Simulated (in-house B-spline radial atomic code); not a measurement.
# At²⁶⁺: excited configurations

Wanted: excitation energies of At²⁶⁺ as differences of total energies (ΔSCF).

The numbers are computed with in-house B-spline radial atomic code version 1 (Dirac-Hartree-Fock, average of configuration, Fermi nucleus, basis-set limit), except any that are marked as measured or tabulated.

## 1. What is computed

- element: astatine (Z = 85)
- charge: +26
- electrons: 59
- configuration: [Kr] 4d10 4f13
- Hamiltonian: Dirac-Coulomb
- nucleus: Fermi, rms radius 5.539 fm

Outer shells as boxes (Hund's rule):

[Kr] 4d10 4f13
```
[Kr] core
4d [↑↓][↑↓][↑↓][↑↓][↑↓]
4f [↑↓][↑↓][↑↓][↑↓][↑↓][↑↓][↑ ]
```

The boxes draw the filling by Hund's rule, which heavy ions in jj coupling don't follow; these runs average over all states of the configuration.

Settings of the run:

```ini
Z = 85
electrons = 59.0
configuration = [Kr] 4d10 4f13
hamiltonian = dirac
method = hf
spin_polarised = False
nucleus = fermi
rms_radius = 5.539118752509976
mass_number = 210
atomic_mass = 209.987147423
speed_of_light = 137.035999084
```

From the earlier run of the reference: total energy -22616.857634 hartree. Levels, eight at most:

```csv
orbital,occupation,energy (eV),<r> (bohr)
3d5/2,6,-3538.74,0.1546
4s1/2,2,-1751.81,0.3599
4p1/2,2,-1611.74,0.3595
4p3/2,4,-1457.04,0.3904
4d3/2,4,-1229.37,0.3888
4d5/2,6,-1199.71,0.3986
4f5/2,5.57143,-904.43,0.3884
4f7/2,7.42857,-897.19,0.3930
```

## 2. Configuration [Kr] 4d9 4f13 8s1

The settings differ from step 1 so:

```diff
@@ -2,3 +2,3 @@
 electrons = 59.0
-configuration = [Kr] 4d10 4f13
+configuration = [Kr] 4d9 4f13 8s1
 hamiltonian = dirac
```

From the run's result record (rounded, not every field):

```text
{
  "status": "converged",
  "scf [iteration, energy, orbital gradient]": [
    [1, -22411.5407085, 5.44],
    [2, -22550.0611842, 2.25],
    [3, -22577.8864244, 0.708],
    [4, -22580.6819075, 0.206],
    [5, -22580.8955438, 0.089],
    [6, -22580.9465188, 0.00507],
    [7, -22580.9466095, 0.000248],
    [8, -22580.9466097, 1.04e-05],
    [9, -22580.9466097, 5.18e-07]
  ],
  "energy [hartree]": {"total": -22580.9466097, "kinetic": 26650.2811811, "nuclear": -55765.2197806, "coulomb": 6908.50350958, "exact_exchange": -374.511519849},
  "breit [hartree]": {"gaunt": 31.22664, "retardation": -3.29562, "frequency_dependence": -0.6725453},
  "qed [hartree]": {"self_energy": 24.23202, "uehling": -5.395782, "wichmann_kroll": 0.2605518},
  "recoil [hartree]": 0.03500622,
  "total_with_corrections [hartree]": -22534.5563401,
  "orbitals [hartree, bohr; first row names the columns]": [
    ["name", "occ", "eps", "<r>"],
    ["1s1/2", 2.0, -3571.1854, 0.015288],
    ["2s1/2", 2.0, -676.45674, 0.063536],
    ["2p1/2", 2.0, -650.61222, 0.052009],
    ["2p3/2", 4.0, -554.84216, 0.061257],
    ["3s1/2", 2.0, -188.59798, 0.16479],
    ["3p1/2", 2.0, -176.97932, 0.15564],
    ["3p3/2", 4.0, -155.05158, 0.17225],
    ["3d3/2", 4.0, -136.39645, 0.14962],
    ["3d5/2", 6.0, -131.81655, 0.15465],
    ["4s1/2", 2.0, -65.824578, 0.35872],
    ["4p1/2", 2.0, -60.647468, 0.35817],
    ["4p3/2", 4.0, -54.912126, 0.38872],
    ["4d3/2", 3.6, -46.622894, 0.3862],
    ["4d5/2", 5.4, -45.520256, 0.3957],
    ["4f5/2", 5.5714, -34.655715, 0.38387],
    ["4f7/2", 7.4286, -34.384554, 0.38836],
    ["8s1/2", 1.0, -8.4768182, 2.3986]
  ],
  "sum_r [bohr^k]": {"-1": 656.1379, "1": 17.30097, "2": 12.06562},
  "energy_minus_base [hartree]": 35.9110245,
  "energy_minus_base_with_corrections [hartree]": 35.8830782
}
```

Wall time 1.7 s (1 thread, shared host).

energy_minus_base is the energy less that of the reference run.

## 3. Configuration [Kr] 4d10 4f12 5g1

The settings differ from step 2 so:

```diff
@@ -2,3 +2,3 @@
 electrons = 59.0
-configuration = [Kr] 4d9 4f13 8s1
+configuration = [Kr] 4d10 4f12 5g1
 hamiltonian = dirac
```

Result record:

```text
{
  "status": "converged",
  "scf [iteration, energy, orbital gradient]": [
    [1, -22434.1423352, 5.39],
    [2, -22568.5632918, 2.15],
    [3, -22596.0454289, 0.671],
    [4, -22598.7592114, 0.196],
    [5, -22598.9678662, 0.0833],
    [6, -22599.0163564, 0.00392],
    [7, -22599.0164197, 0.000182],
    [8, -22599.0164198, 5.12e-06],
    [9, -22599.0164198, 3.55e-07]
  ],
  "energy [hartree]": {"total": -22599.0164198, "kinetic": 26668.594995, "nuclear": -55838.8298255, "coulomb": 6946.87911682, "exact_exchange": -375.660706075},
  "breit [hartree]": {"gaunt": 31.26087, "retardation": -3.301296, "frequency_dependence": -0.6727176},
  "qed [hartree]": {"self_energy": 24.22801, "uehling": -5.394648, "wichmann_kroll": 0.2604992},
  "recoil [hartree]": 0.03500907,
  "total_with_corrections [hartree]": -22552.6006968,
  "orbitals [hartree, bohr; first row names the columns]": [
    ["name", "occ", "eps", "<r>"],
    ["1s1/2", 2.0, -3570.2956, 0.015288],
    ["2s1/2", 2.0, -675.64041, 0.063544],
    ["2p1/2", 2.0, -649.77518, 0.052015],
    ["2p3/2", 4.0, -554.02652, 0.061267],
    ["3s1/2", 2.0, -187.98427, 0.16483],
    ["3p1/2", 2.0, -176.35323, 0.15568],
    ["3p3/2", 4.0, -154.43865, 0.17229],
    ["3d3/2", 4.0, -135.76058, 0.14949],
    ["3d5/2", 6.0, -131.18698, 0.1545],
    ["4s1/2", 2.0, -65.252634, 0.3587],
    ["4p1/2", 2.0, -60.097377, 0.35812],
    ["4p3/2", 4.0, -54.356038, 0.38866],
    ["4d3/2", 4.0, -45.973862, 0.38646],
    ["4d5/2", 6.0, -44.868982, 0.39602],
    ["4f5/2", 5.1429, -34.100692, 0.38389],
    ["4f7/2", 6.8571, -33.828843, 0.38842],
    ["5g7/2", 0.44444, -15.099393, 0.93912],
    ["5g9/2", 0.55556, -15.097059, 0.93959]
  ],
  "sum_r [bohr^k]": {"-1": 657.0039, "1": 15.84935, "2": 6.648484},
  "energy_minus_base [hartree]": 17.8412144,
  "energy_minus_base_with_corrections [hartree]": 17.8387215
}
```

Wall time 1.7 s (1 thread, shared host).

## 4. Configuration [Kr] 4d10 4f12 7s1

The settings differ from step 3 so:

```diff
@@ -2,3 +2,3 @@
 electrons = 59.0
-configuration = [Kr] 4d10 4f12 5g1
+configuration = [Kr] 4d10 4f12 7s1
 hamiltonian = dirac
```

Result record:

```text
{
  "status": "converged",
  "scf [iteration, energy, orbital gradient]": [
    [1, -22430.8729882, 5.45],
    [2, -22566.7236727, 2.21],
    [3, -22592.8240045, 0.7],
    [4, -22595.4895035, 0.207],
    [5, -22595.6998582, 0.0874],
    [6, -22595.7481274, 0.00394],
    [7, -22595.7481771, 0.000213],
    [8, -22595.7481772, 9.52e-06],
    [9, -22595.7481772, 4.45e-07]
  ],
  "energy [hartree]": {"total": -22595.7481772, "kinetic": 26666.8275673, "nuclear": -55808.568277, "coulomb": 6921.57301639, "exact_exchange": -375.580483941},
  "breit [hartree]": {"gaunt": 31.26777, "retardation": -3.301985, "frequency_dependence": -0.6726014},
  "qed [hartree]": {"self_energy": 24.23461, "uehling": -5.396094, "wichmann_kroll": 0.2605658},
  "recoil [hartree]": 0.03501818,
  "total_with_corrections [hartree]": -22549.32089,
  "orbitals [hartree, bohr; first row names the columns]": [
    ["name", "occ", "eps", "<r>"],
    ["1s1/2", 2.0, -3570.6808, 0.015288],
    ["2s1/2", 2.0, -676.04799, 0.063544],
    ["2p1/2", 2.0, -650.17614, 0.052016],
    ["2p3/2", 4.0, -554.43063, 0.061268],
    ["3s1/2", 2.0, -188.41675, 0.16483],
    ["3p1/2", 2.0, -176.78023, 0.15569],
    ["3p3/2", 4.0, -154.86906, 0.1723],
    ["3d3/2", 4.0, -136.18562, 0.14951],
    ["3d5/2", 6.0, -131.61313, 0.15452],
    ["4s1/2", 2.0, -65.713594, 0.35867],
    ["4p1/2", 2.0, -60.552734, 0.35812],
    ["4p3/2", 4.0, -54.811644, 0.38862],
    ["4d3/2", 4.0, -46.425607, 0.38638],
    ["4d5/2", 6.0, -45.320607, 0.39591],
    ["4f5/2", 5.1429, -34.546866, 0.38361],
    ["4f7/2", 6.8571, -34.274971, 0.38812],
    ["7s1/2", 1.0, -11.828519, 1.7237]
  ],
  "sum_r [bohr^k]": {"-1": 656.6479, "1": 16.62913, "2": 8.970525},
  "energy_minus_base [hartree]": 21.109457,
  "energy_minus_base_with_corrections [hartree]": 21.1185283
}
```

Wall time 1.4 s (1 thread, shared host).

## 5. [Kr] 4d9 4f13 8p1

The settings differ from step 4 so:

```diff
@@ -2,3 +2,3 @@
 electrons = 59.0
-configuration = [Kr] 4d10 4f12 7s1
+configuration = [Kr] 4d9 4f13 8p1
 hamiltonian = dirac
```

Result record:

```text
{
  "status": "converged",
  "scf [iteration, energy, orbital gradient]": [
    [1, -22411.0077697, 5.41],
    [2, -22549.3542749, 2.25],
    [3, -22577.3617877, 0.696],
    [4, -22580.1650707, 0.202],
    [5, -22580.3777898, 0.0874],
    [6, -22580.4289766, 0.00507],
    [7, -22580.4290704, 0.000253],
    [8, -22580.4290707, 9.65e-06],
    [9, -22580.4290707, 4.82e-07]
  ],
  "energy [hartree]": {"total": -22580.4290707, "kinetic": 26649.2401506, "nuclear": -55762.5100231, "coulomb": 6907.34781679, "exact_exchange": -374.507015003},
  "breit [hartree]": {"gaunt": 31.22773, "retardation": -3.295958, "frequency_dependence": -0.6728198},
  "qed [hartree]": {"self_energy": 24.22848, "uehling": -5.394924, "wichmann_kroll": 0.2605129},
  "recoil [hartree]": 0.03500092,
  "total_with_corrections [hartree]": -22534.0410491,
  "orbitals [hartree, bohr; first row names the columns]": [
    ["name", "occ", "eps", "<r>"],
    ["1s1/2", 2.0, -3571.2031, 0.015288],
    ["2s1/2", 2.0, -676.47381, 0.063536],
    ["2p1/2", 2.0, -650.63123, 0.052009],
    ["2p3/2", 4.0, -554.86133, 0.061257],
    ["3s1/2", 2.0, -188.6159, 0.16479],
    ["3p1/2", 2.0, -176.99976, 0.15564],
    ["3p3/2", 4.0, -155.07208, 0.17224],
    ["3d3/2", 4.0, -136.41652, 0.14962],
    ["3d5/2", 6.0, -131.83666, 0.15465],
    ["4s1/2", 2.0, -65.842444, 0.35874],
    ["4p1/2", 2.0, -60.668279, 0.35816],
    ["4p3/2", 4.0, -54.932871, 0.38871],
    ["4d3/2", 3.6, -46.643229, 0.38619],
    ["4d5/2", 5.4, -45.540571, 0.3957],
    ["4f5/2", 5.5714, -34.67605, 0.38386],
    ["4f7/2", 7.4286, -34.404874, 0.38836],
    ["8p1/2", 0.33333, -8.1340756, 2.4652],
    ["8p3/2", 0.66667, -7.8718612, 2.5482]
  ],
  "sum_r [bohr^k]": {"-1": 656.106, "1": 17.42274, "2": 12.74569},
  "energy_minus_base [hartree]": 36.4285636,
  "energy_minus_base_with_corrections [hartree]": 36.3983692
}
```

Run time: 1.8 s. Hardware: 1 thread, shared host.

## 6. [Kr] 4d9 4f13 5s1

The settings differ from step 5 so:

```diff
@@ -2,3 +2,3 @@
 electrons = 59.0
-configuration = [Kr] 4d9 4f13 8p1
+configuration = [Kr] 4d9 4f13 5s1
 hamiltonian = dirac
```

Result record:

```text
{
  "status": "converged",
  "scf [iteration, energy, orbital gradient]": [
    [1, -22435.3940038, 6.0],
    [2, -22570.0651472, 2.56],
    [3, -22598.9861846, 0.785],
    [4, -22601.8107827, 0.222],
    [5, -22602.016002, 0.0998],
    [6, -22602.067793, 0.00541],
    [7, -22602.0678882, 0.000245],
    [8, -22602.0678885, 9.4e-06],
    [9, -22602.0678885, 4.57e-07]
  ],
  "energy [hartree]": {"total": -22602.0678885, "kinetic": 26676.5271487, "nuclear": -55868.4006034, "coulomb": 6964.83787009, "exact_exchange": -375.032303876},
  "breit [hartree]": {"gaunt": 31.2509, "retardation": -3.298425, "frequency_dependence": -0.6720661},
  "qed [hartree]": {"self_energy": 24.25517, "uehling": -5.400881, "wichmann_kroll": 0.2607867},
  "recoil [hartree]": 0.03503984,
  "total_with_corrections [hartree]": -22555.6373686,
  "orbitals [hartree, bohr; first row names the columns]": [
    ["name", "occ", "eps", "<r>"],
    ["1s1/2", 2.0, -3570.0742, 0.015288],
    ["2s1/2", 2.0, -675.41826, 0.063537],
    ["2p1/2", 2.0, -649.55177, 0.052011],
    ["2p3/2", 4.0, -553.79098, 0.06126],
    ["3s1/2", 2.0, -187.62207, 0.16479],
    ["3p1/2", 2.0, -175.98482, 0.15566],
    ["3p3/2", 4.0, -154.06337, 0.17227],
    ["3d3/2", 4.0, -135.39557, 0.14965],
    ["3d5/2", 6.0, -130.81774, 0.15468],
    ["4s1/2", 2.0, -64.933357, 0.35888],
    ["4p1/2", 2.0, -59.729112, 0.35851],
    ["4p3/2", 4.0, -54.006797, 0.38932],
    ["4d3/2", 3.6, -45.710432, 0.38695],
    ["4d5/2", 5.4, -44.612109, 0.39654],
    ["4f5/2", 5.5714, -33.740584, 0.3852],
    ["4f7/2", 7.4286, -33.47118, 0.38976],
    ["5s1/2", 1.0, -29.612566, 0.70103]
  ],
  "sum_r [bohr^k]": {"-1": 657.3519, "1": 15.63228, "2": 6.241884},
  "energy_minus_base [hartree]": 14.7897458,
  "energy_minus_base_with_corrections [hartree]": 14.8020497
}
```

It took 1.4 s on 1 thread, shared host.

Radial density 4πr²n(r) and radial functions P(r) = rR(r):

```csv
r (bohr),4πr²n,4d5/2,4f7/2,5s1/2
0.00138,23.62,0.0001,0.0000,0.1560
0.00205,39.27,0.0002,0.0000,0.1983
0.00304,61.62,0.0006,0.0000,0.2423
0.00451,89.20,0.0017,0.0000,0.2784
0.00668,114.9,0.0051,0.0000,0.2872
0.00991,126.7,0.0148,0.0002,0.2387
0.0147,118.8,0.0413,0.0009,0.0995
0.0218,111.9,0.1082,0.0036,-0.1355
0.0323,136.5,0.2581,0.0141,-0.3797
0.0479,160.5,0.5377,0.0501,-0.4103
0.0709,133.6,0.9057,0.1570,-0.0136
0.105,138.0,1.0725,0.4185,0.5531
0.156,141.1,0.5078,0.9032,0.3966
0.231,88.12,-0.8211,1.4640,-0.6167
0.343,98.94,-1.7709,1.6671,-0.6784
0.508,48.46,-1.3508,1.2170,0.8411
0.753,7.344,-0.4293,0.4882,1.4336
1.12,0.3628,-0.0426,0.0780,0.5187
1.66,0.001763,-0.0008,0.0031,0.0404
2.45,1.763e-07,0.0000,0.0000,0.0004
```

On the record's full grid the radial density has clear maxima near r = 0.0099, 0.048, 0.13, 0.34 bohr.

X-ray form factor of the spherical density:

```csv
sinθ/λ (1/Å),f (electrons)
0,59.000
0.1,58.543
0.2,57.206
0.3,55.089
0.4,52.340
0.6,45.657
0.8,38.553
1,32.067
1.4,22.639
1.8,17.506
2.5,13.197
4,7.418
6,4.644
```

## 7. The excitation energies

| net move | configuration | energy above the reference (eV) | with Breit, QED, recoil (eV) | largest <r> (bohr) |
| --- | --- | --- | --- | --- |
| 4d → 5s | [Kr] 4d9 4f13 5s1 | 402.45 | 402.78 | 0.701 |
| 4f → 5g | [Kr] 4d10 4f12 5g1 | 485.48 | 485.42 | 0.940 |
| 4f → 7s | [Kr] 4d10 4f12 7s1 | 574.42 | 574.66 | 1.72 |
| 4d → 8s | [Kr] 4d9 4f13 8s1 | 977.19 | 976.43 | 2.40 |
| 4d → 8p | [Kr] 4d9 4f13 8p1 | 991.27 | 990.45 | 2.55 |

Quantum defects of the promoted electron, δ = n − ζ/√(−2ε) with ζ = 27 and ε its orbital energy in hartree:

| promotion | δ |
| --- | --- |
| 4d → 5s | 1.492 |
| 4f → 5g | 0.087 |
| 4f → 7s | 1.449 |
| 4d → 8s | 1.443 |
| 4d → 8p | 1.233 |

What this shows: At the bottom stands 4d → 5s (402.45 eV), at the top 4d → 8p (991.27 eV). Koopmans' estimate of the ionisation threshold is 897.19 eV; 2 configurations exceed it by over 2 % and could autoionise. These are averages over configurations, without correlation, not spectroscopic levels.
